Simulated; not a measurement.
The system is FeB2.

```
Fe B
1.0
     3.04500    0.00000    0.00000
    -1.52250    2.63705    0.00000
     0.00000    0.00000    3.03500
Fe B
1 2
Cartesian
  0.0000 0.0000 0.0000
  1.5225 0.8790 1.5175
  0.0000 1.7580 1.5175
```

Alike in all runs: program unnamed; functional PBEsol; potentials or basis built-in PAW; cutoff 420 eV (not typed: the program's choice for these potentials); k mesh 10 × 10 × 9; occupations fermi-dirac, width 0.05 eV.

Starts and where they ended:

```tsv
start	free energy over the lowest (meV/atom)	net moment (μB)	site or absolute moments (μB)	gap
collinear spin, ferromagnetic start of up to 3 μB	0.0	2.16	Fe +2.00; B +0.04	none (metal or under the smearing width)
no spin polarisation	38.9	-	-	none (metal or under the smearing width)
collinear spin, random start of up to 1.86 μB	0.0	-2.16	Fe -2.00; B -0.04	none (metal or under the smearing width)
collinear spin, ferromagnetic start of up to 4.5 μB	0.0	2.16	Fe +2.00; B +0.04	none (metal or under the smearing width)
```

Allowing spin polarisation gains 39 meV/atom. A still lower state may exist.

Caveats: the cell is far from rest, so the order of the states can change on relaxing; a cell with one magnetic atom can't hold antiferromagnetic order, which such compounds often take (some runs).

Time and hardware: 4 timed runs behind this (PBEsol single point; inputs of 3 atoms) needed 2.5 to 8.6 s of wall time each, on 2 threads of Intel Xeon at 2.5 GHz (Skylake/Cascade Lake). Launch command: `dft run input.yaml --threads 2 --pin off --max-ram 5632MiB --backend cpu --events-out ev --progress --plain --runs-dir out`. The hosts were shared with other jobs. The program was a development build.
